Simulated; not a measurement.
**GeNH2 (quartet): inputs that go wrong**

2 inputs are run for GeNH2 (quartet) as typed; the log has to tell whether the result can be used and what must change.

Method: the settings change from run to run; program: unnamed code, Gaussian basis.

15 further runs of the same task are left out: 6 that didn't finish, 9 set aside as unsound or not needed.

## (1) What is computed

The geometry is a PBE0/def2-TZVP stationary point (not a proven minimum) of the parent state, kept for this charge and spin. No spin-orbit coupling is included. The filled d shell of Ge may be among the frozen orbitals whatever the setting's name suggests; the logs give the count.

4 atoms, charge 0, spin multiplicity 4.

Atoms are counted from 1 here; the program's logs count them from 0.

Bond lengths: Ge1–N2 1.816 Å, N2–H3 1.009 Å, N2–H4 1.009 Å. Angles: Ge1–N2–H3 124.1°, Ge1–N2–H4 124.1°, H3–N2–H4 111.9°.

## (2) Attempt 1

Contents of in.yaml:

```yaml
crystal:
  periodic: [false, false, false]
  atoms:
    - {symbol: Ge, position_ang: [0.000000, 0.000000, 0.341103]}
    - {symbol: N, position_ang: [0.000000, 0.000000, -1.475302]}
    - {symbol: H, position_ang: [0.000000, 0.836103, -2.040604]}
    - {symbol: H, position_ang: [0.000000, -0.836103, -2.040604]}
basis:
  gaussian: {orbitals: STO-3G}
magnetization: {spin_polarized: false, initial_magnetization: 3}
correlation: {active_space: {window: {electrons: 5, orbitals: 5}, states: [{multiplicity: 4, weights: [-1, 1]}]}}
scf: {omitted_lower_state_checks: [cluster_reference]}
```

Launch:

```console
$ dft run in.yaml --threads 1 --pin off --events-out ev --progress --plain --max-ram 2393MiB
```

Output:

```text
Error: set 0 asks for 2 states and needs as many positive weights; it has [-1.0, 1.0]
```

Run time: 0.03 s. Hardware: 1 thread of Arm Neoverse V2, shared host.

Diagnosis: The run was refused. The list of states asked for (weights, spin or count) can't be met. Fix: mend what the message names.

## (3) Attempt 2

Contents of in.yaml:

```yaml
crystal:
  periodic: [false, false, false]
  atoms:
    - {symbol: Ge, position_ang: [0.000000, 0.000000, 0.341103]}
    - {symbol: N, position_ang: [0.000000, 0.000000, -1.475302]}
    - {symbol: H, position_ang: [0.000000, 0.836103, -2.040604]}
    - {symbol: H, position_ang: [0.000000, -0.836103, -2.040604]}
basis:
  gaussian: {orbitals: 6-31G}
magnetization: {spin_polarized: true, initial_magnetization: 7}
hamiltonian: {xc: hf}
output: {forces: true, orbitals: {seedname: orbitals}}
```

Launched as before.

Output (excerpt; [...] marks lines left out):

```text
Functional definition: HF
  name "HF"
  cite "Fock, Z. Phys. 61, 126 (1930) doi:10.1007/BF01340294"
  parent pbe
[...]
448 factors; integrals over basis functions are off by at most 5.4e-4 eV
[...]
mean field -57956.34449462 eV, -2129.8563759562 hartree, gradient 1.7e-5 eV, S^2 15.759298; 5 other end points of the search recorded, 0 dependent functions left out
[...]
reference -57956.34449462 eV, -2129.8563759562 hartree; 24, 17 occupied and 18, 25 virtual orbitals, 448 factors
WARN: the results are in doubt because the forces break the atoms' symmetry
Total energy: -57956.34449462 eV, -2129.8563759562 hartree
Atom 0 at     0.000000     0.000000     0.341103 Å, force    -0.000000     1.066139    14.577211 eV/Å
Atom 1 at     0.000000     0.000000    -1.475302 Å, force     0.000000   -13.908305    -8.128412 eV/Å
Atom 2 at     0.000000     0.836103    -2.040604 Å, force     0.000000    14.299786    -6.407718 eV/Å
Atom 3 at     0.000000    -0.836103    -2.040604 Å, force    -0.000000    -1.457620    -0.041082 eV/Å
Dipole moment:     0.000000    -0.745022    -0.419142 e Å
In doubt: the forces break the atoms' symmetry
```

Run time: 1.5 s. Hardware: 1 thread of Arm Neoverse V2, shared host.

Diagnosis: The run converged, which proves nothing about the input. Far too many unpaired electrons are asked for. Its energy belongs to the state of multiplicity 8, not to the quartet that was meant. To mend it, set initial_magnetization to that of the wanted state.

## (4) How the runs ended

```
attempt               level      ended                                                               cause    time
      1  CASSCF(5,5)/STO-3G    refused  the list of states asked for (weights, spin or count) can't be met  0.03 s
      2            HF/6-31G  converged                       far too many unpaired electrons are asked for   1.5 s
```

1 refused, 1 converged. The input that converges on a wrong geometry or spin is the dangerous one: no error points at it, so geometry and ⟨S²⟩ have to be checked.
